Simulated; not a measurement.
# SnO2: response to strain

Aim: deform SnO2 (equal xx and yy strain of +1 %) and compute stress, forces and field gradients with LAPW, PAW and all-electron datasets made for the crystal.

Program: an electronic-structure code. Level of theory: DFT LDA, scalar-relativistic. These are calculated values, not measurements.

### 1 The starting structure

Symmetry: P4_2/mnm, No. 136, tetragonal system. Conventional cell: a = 4.737 Å, b = 4.737 Å, c = 3.186 Å, α = 90.00°, β = 90.00°, γ = 90.00°. Sn (site symmetry mmm) is surrounded by 6 O at 2.05 to 2.06 Å. O (site symmetry m2m) is surrounded by 3 Sn at 2.05 to 2.06 Å.

Coordinates:

```
Sn O
1.0
     4.73735    0.00000    0.00000
     0.00000    4.73735    0.00000
     0.00000    0.00000    3.18640
Sn O
2 4
Direct
  0.00000 0.00000 0.00000
  0.50000 0.50000 0.50000
  0.30562 0.30562 0.00000
  0.19438 0.80562 0.50000
  0.69438 0.69438 0.00000
  0.80562 0.19438 0.50000
```

Atoms are numbered in the order of the input: Sn1, Sn2, O3, O4, O5, O6.

### 2 The deformed structure

Space group P4_2/mnm before, P4_2/mnm after.

### 3 All-electron LAPW

Contents of input.yaml:

```yaml
crystal:
  lattice:
    - [4.7847235, 0.0, 0.0]
    - [0.0, 4.7847235, 0.0]
    - [0.0, 0.0, 3.1864]
  atoms:
    - { symbol: Sn, position: [0.0, 0.0, 0.0] }
    - { symbol: Sn, position: [0.5, 0.5, 0.5] }
    - { symbol: O, position: [0.30562, 0.30562, 0.0] }
    - { symbol: O, position: [0.19438, 0.80562, 0.5] }
    - { symbol: O, position: [0.69438, 0.69438, 0.0] }
    - { symbol: O, position: [0.80562, 0.19438, 0.5] }
kpoints:
  mp_grid: { grid: [4, 4, 6] }
  band_path:
    path:
      - [0.0, 0.0, 0.0]
      - [0.0, 0.5, 0.0]
      - [0.5, 0.5, 0.0]
      - [0.0, 0.0, 0.0]
      - [0.0, 0.0, 0.5]
      - [0.0, 0.5, 0.5]
      - [0.5, 0.5, 0.5]
      - [0.0, 0.0, 0.5]
      - [0.0, 0.5, 0.0]
    npoints: 5
scf:
  occupations: { method: fermi_dirac, width: 0.03 }
hamiltonian:
  xc: lda
  pseudopotentials: { kind: all_electron, lapw: { basis_error: 0.001 } }
output:
  forces: true
  stress: true
  eigenvalues: true
```

Started as:

```console
dft run input.yaml --threads 2 --pin off --max-ram 8192MiB --backend cpu --events-out ev --progress --plain --runs-dir out
```

Log, shortened:

```text
LAPW: plane waves up to 10.315 Å⁻¹, error target 1.0e-3 eV per atom; small_component_spin mean_spin; O in spheres of 0.911 Å, 8 of its electrons in bands, Dirac shells []; Sn in spheres of 1.155 Å, 32 of its electrons in bands, Dirac shells []
[...]
Pseudopotentials: kind: all_electron
Pseudopotential: Sn, LAPW, valence charge 32, Koelling and Harmon's equation, gaussian nucleus
Pseudopotential: O, LAPW, valence charge 8, Koelling and Harmon's equation, gaussian nucleus
Functional definition: SPW92
[...]
Crystal: 6 atoms, lattice volume = 72.948 Å³
Basis set: ecut = 405.36635924496886 eV, 1379 PW (Γ), exchange–correlation at level 2
Bands: 58, of which v1, the nominal top of the filled ones, is band 48 counted from 1 (47 counted from 0)
Symmetry: 16 space group operations
Space group: P42/mnm (ITA 136), of the structure as read, at distance tolerance 4.2e-5 Å
k-points: 24 of 96
[...]
SCF iter   1: F=—  HF=-344041.220371 eV  |F-HF|=—  |Δ(HF+E_count)|=         —  Δρ=1.21e-1  dr2=1.19e1  ethr=1.24e-2  ⟨swp⟩=2.0  Hψ=8538  notcnv=0
[...]
the basis was enlarged: its passes take 444.4 KiB over the memory plan, 2 of 2 planned eigensolver slots
[...]
SCF iter   8: F=-344035.098791 eV  HF=-344035.098791 eV  |F-HF|=1.61e-8  |Δ(HF+E_count)|=   9.08e-9  Δρ=8.10e-6  dr2=7.04e-8  ethr=2.52e-9  ⟨swp⟩=2.0  Hψ=3984  notcnv=0
[...]
NSCF: frozen V_eff on 41 k-points
SCF converged after 8 iterations
Free energy (F): -344035.098791 eV
[...]
E sigma→0 (E₀):  -344035.098791 eV
Fermi energy:    11.579501 eV
[...]
--- Forces (eV/Å), atoms counted from 1 ---
  atom   1  Sn     0.00000000    -0.00000000     0.00000000
  atom   2  Sn     0.00000000     0.00000000     0.00000000
  atom   3  O      0.07874184     0.07874184     0.00000000
  atom   4  O     -0.07874184     0.07874184     0.00000000
  atom   5  O     -0.07874184    -0.07874184     0.00000000
  atom   6  O      0.07874184    -0.07874184     0.00000000
[...]
--- Stress (GPa, compression-positive) ---
       -5.084262       0.000000       0.000000
        0.000000      -5.084262       0.000000
        0.000000       0.000000      -3.461040
  P = ⅓ Tr σ = -4.5432 GPa (-45.432 kbar)
--- Band table (eV; the first three rows and the last of 24) ---
[...]
```

It took 39 s on 2 threads of Arm Neoverse V2, shared host; peak memory 0.57 GiB.

Read from it: pressure -4.54 GPa; gap 0.91 eV, direct at Γ; largest force 0.111 eV/Å.

### 4 PAW with frozen cores

Contents of input.yaml:

```yaml
crystal:
  lattice:
    - [4.7847235, 0.0, 0.0]
    - [0.0, 4.7847235, 0.0]
    - [0.0, 0.0, 3.1864]
  atoms:
    - { symbol: Sn, position: [0.0, 0.0, 0.0] }
    - { symbol: Sn, position: [0.5, 0.5, 0.5] }
    - { symbol: O, position: [0.30562, 0.30562, 0.0] }
    - { symbol: O, position: [0.19438, 0.80562, 0.5] }
    - { symbol: O, position: [0.69438, 0.69438, 0.0] }
    - { symbol: O, position: [0.80562, 0.19438, 0.5] }
kpoints:
  mp_grid: { grid: [4, 4, 6] }
scf:
  occupations: { method: fermi_dirac, width: 0.03 }
hamiltonian:
  xc: lda
  pseudopotentials: { kind: paw }
output:
  forces: true
  stress: true
  eigenvalues: true
  efg: { contact_densities: true }
```

Started as:

```console
dft run input.yaml --threads 2 --pin off --max-ram 8192MiB --backend cpu --events-out ev --progress --plain --runs-dir out
```

Log:

```text
Sn: output.efg is read without spin–orbit coupling, which moves field gradients at and beside such atoms by some per cent and up to a factor of two; PAW files take it under magnetization.noncollinear and magnetization.spin_orbit
Engine: dft
Pseudopotentials: kind: paw
Pseudopotential: Sn, paw, valence charge 14, recommended cutoff 420 eV (normal)
Pseudopotential: O, paw, valence charge 6, recommended cutoff 420 eV (normal)
Functional definition: SPW92
  exchange = slater_x
  correlation = pw_c
Crystal: 6 atoms, lattice volume = 72.948 Å³
Basis set: ecut = 420 eV, 1427 PW (Γ)
Bands: 32, of which v1, the nominal top of the filled ones, is band 26 counted from 1 (25 counted from 0)
Symmetry: 16 space group operations
Space group: P42/mnm (ITA 136), of the structure as read, at distance tolerance 4.2e-5 Å
k-points: 24 of 96
Non-local potential: Sn, projectors of the file, l = 0: 2, l = 1: 2, l = 2: 2, l = 3: 2
Non-local potential: O, projectors of the file, l = 0: 2, l = 1: 2, l = 2: 1
PAW form: soft (Blöchl's): semilocal exchange-correlation on the pseudo side does not see the compensation charge
PAW frozen core: Sn, regenerated for the run's functional, and the local potential with it (the file was generated under x = pbe(κ = 0.804, μ = 0.2195149727645171), c = pbe(β = 0.06672455060314922))
PAW frozen core: O, regenerated for the run's functional, and the local potential with it (the file was generated under x = pbe(κ = 0.804, μ = 0.2195149727645171), c = pbe(β = 0.06672455060314922))
PAW one-centre angular grid: Sn, 590 points (default); XC on 64 Gauss nodes
PAW one-centre angular grid: O, 110 points (default); XC on 64 Gauss nodes
Initial density: superposition of atomic densities (neutral atoms: chi_scale 0, normalization atom), corrected by the library's trained network
Initial wavefunctions: pseudopotential atomic-orbital guess
Functional: x = slater, c = lda
SCF iter   1: F=—  HF=-13980.396517 eV  |F-HF|=—  |Δ(HF+E_count)|=         —  Δρ=1.89e-2  dr2=2.18e-1  ethr=1.77e-3  ⟨swp⟩=6.2  Hψ=3415  notcnv=0
preconditioner: auto → Resta (q_TF=auto, 2.579 Å⁻¹)  ε∞=3.7  [insulator: Δε(μ)=0.736 eV  Ē_g=19.252 eV  σ=0.030 eV  W_gap=1.00  n_scr=18 (ndim 8)  ℏωp=31.4 eV  f_vac=0.033  D(μ)=0.00/eV (n_scr^D=0)  ε∞_Penn≈3.7]
SCF iter   2: F=—  HF=-13980.333601 eV  |F-HF|=—  |Δ(HF+E_count)|=   6.29e-2  Δρ=4.88e-3  dr2=6.76e-3  ethr=4.20e-4  ⟨swp⟩=2.3  Hψ=1331  notcnv=0  defer=41
SCF iter   3: F=—  HF=-13980.331223 eV  |F-HF|=—  |Δ(HF+E_count)|=   2.38e-3  Δρ=2.13e-3  dr2=1.79e-3  ethr=1.30e-5  ⟨swp⟩=2.0  Hψ=1413  notcnv=0  defer=17
automatic band count: iteration 3 solves 31 bands in place of 32: the levels show a gap, and the empty bands left out lie too high to hold charge; the band table lists the bands solved (type scf.n_extra_bands for more)
SCF iter   4: F=—  HF=-13980.330636 eV  |F-HF|=—  |Δ(HF+E_count)|=   5.87e-4  Δρ=3.65e-4  dr2=6.82e-5  ethr=3.45e-6  ⟨swp⟩=2.0  Hψ=1300  notcnv=0  defer=17
SCF iter   5: F=—  HF=-13980.330631 eV  |F-HF|=—  |Δ(HF+E_count)|=   5.01e-6  Δρ=7.12e-5  dr2=2.91e-6  ethr=1.31e-7  ⟨swp⟩=1.0  Hψ=727  notcnv=0  defer=17
SCF iter   6: F=-13980.330632 eV  HF=-13980.330632 eV  |F-HF|=3.13e-8  |Δ(HF+E_count)|=   8.88e-7  Δρ=8.62e-6  dr2=7.78e-8  ethr=1.92e-10  ⟨swp⟩=7.7  Hψ=3795  notcnv=0
SCF 1 converged in 6 iterations: F = -13980.330632 eV  dr2 = 7.78e-8
SCF converged after 6 iterations
Free energy (F): -13980.330632 eV
Harris-Foulkes:  -13980.330632 eV  (|F-HF|=3.13e-8)
Internal energy: -13980.330632 eV  (E = F + TS)
E sigma→0 (E₀):  -13980.330632 eV
Fermi energy:    9.323923 eV
--- Per-component energies (eV) ---
  E_band       = -146.827728
  E_kinetic    = 1078.381966
  E_local      = -2908.894706  (includes V_loc(G=0)·N_el)
  E_nonlocal   = 150.572273
  E_hartree    = 1495.084629
  E_xc         = -1041.219997
  E_vxc        = -563.413621  (∫ρ·V_xc dr)
  E_paw        = -8601.888720  (= ΣΔE_a)
  E_vpaw       = -893.666807  (= ΣTr[D̂ρ^β])
  E_aug_tail   = 0.010141  (compensation charges beyond the density's cutoff)
  E_ewald      = -4153.613700
  E_core_change = 1.237482  (= ΣΔE_core)
  E_smearing   = -0.000000  (= −TS)
  E_closure    = 0.000000  (closes the sum)
  Σ components = -13980.330632   (vs F -13980.330632, Δ=0.00e0)
--- Forces (eV/Å), atoms counted from 1 ---
  atom   1  Sn     0.00000000    -0.00000000     0.00000000
  atom   2  Sn     0.00000000     0.00000000     0.00000000
  atom   3  O      0.07816714     0.07816714     0.00000000
  atom   4  O     -0.07816714     0.07816714     0.00000000
  atom   5  O     -0.07816714    -0.07816714     0.00000000
  atom   6  O      0.07816714    -0.07816714     0.00000000
  max |Σ_I F_I| component: 1.39e-17 eV/Å
--- Stress (GPa, compression-positive) ---
       -5.201466       0.000000       0.000000
        0.000000      -5.201466       0.000000
        0.000000       0.000000      -3.590832
  P = ⅓ Tr σ = -4.6646 GPa (-46.646 kbar)
--- PAW observables at the nuclei: V_zz in 10²¹ V/m², potentials from the cell's mean, atoms counted from 1 ---
  atom   1  Sn V_zz =    -4.768785   η = 0.8840   by run symmetry: allowed
            electrostatic potential = -8173.693544 V   contact ρ = 1231313.462170 e/Å³
  atom   2  Sn V_zz =    -4.768785   η = 0.8840   by run symmetry: allowed
            electrostatic potential = -8173.693544 V   contact ρ = 1231313.462170 e/Å³
  atom   3  O  V_zz =   -10.820690   η = 0.1425   by run symmetry: allowed
            electrostatic potential = -626.347480 V   contact ρ = 2124.944480 e/Å³
  atom   4  O  V_zz =   -10.820690   η = 0.1425   by run symmetry: allowed
            electrostatic potential = -626.347480 V   contact ρ = 2124.944480 e/Å³
  atom   5  O  V_zz =   -10.820690   η = 0.1425   by run symmetry: allowed
            electrostatic potential = -626.347480 V   contact ρ = 2124.944480 e/Å³
  atom   6  O  V_zz =   -10.820690   η = 0.1425   by run symmetry: allowed
            electrostatic potential = -626.347480 V   contact ρ = 2124.944480 e/Å³
--- Band table (eV; the first three rows and the last of 24) ---
  k-point 0: bands = ["-12.1213", "-11.4196", "-11.1532", "-11.1309", "-11.1309", "-11.0337", "-11.0001", "-10.9153", "-10.8990", "-10.8990", "-9.8181", "-7.9235", "-7.9235", "-6.2114", "0.6130", "4.7121", "4.7121", "4.9579", "5.7393", "6.8423", "6.8808", "7.6119", "7.6119", "8.0692", "8.0692", "8.8697", "9.7781", "14.7308", "14.9179", "14.9179", "18.8179"]
  k-point 1: bands = ["-11.9954", "-11.3589", "-11.3589", "-11.2825", "-11.1037", "-11.0503", "-10.9894", "-10.9322", "-10.9322", "-10.9161", "-9.6523", "-7.5308", "-7.5308", "-6.4073", "0.6014", "4.7286", "4.9626", "4.9626", "5.2814", "5.9248", "6.6185", "6.6900", "6.6900", "8.0889", "8.0889", "8.6429", "11.2904", "15.1972", "15.9997", "15.9997", "17.6506"]
  k-point 2: bands = ["-11.7285", "-11.7285", "-11.7010", "-11.2162", "-10.9868", "-10.9868", "-10.9859", "-10.9647", "-10.9638", "-10.9217", "-9.0634", "-7.0475", "-6.8113", "-6.8113", "0.7643", "3.1596", "4.6008", "5.1026", "5.1026", "5.7892", "5.7892", "5.8595", "6.4505", "7.8679", "7.8679", "8.0276", "13.2687", "15.4028", "17.2971", "17.9597", "17.9597"]
  k-point 23: bands = ["-11.8964", "-11.8964", "-11.4213", "-11.4213", "-11.0153", "-11.0153", "-10.9318", "-10.9318", "-10.8917", "-10.8917", "-7.8834", "-7.8834", "-6.5434", "-6.5434", "0.8036", "0.8036", "3.8197", "3.8197", "6.2305", "6.2305", "6.3807", "6.3807", "7.8982", "7.8982", "8.0290", "8.0290", "13.2853", "13.2853", "17.4081", "17.4081", "19.5304"]
```

Run time: 2.3 s. Hardware: 2 threads of Arm Neoverse V2, shared host; peak memory 0.38 GiB.

In short: pressure -4.66 GPa; gap on the k mesh 0.91 eV; largest force 0.111 eV/Å; Vzz Sn1 -4.77 (η = 0.88), O3 -10.82 (η = 0.14) (10²¹ V/m²).

(Continued in part 2 of 2.)
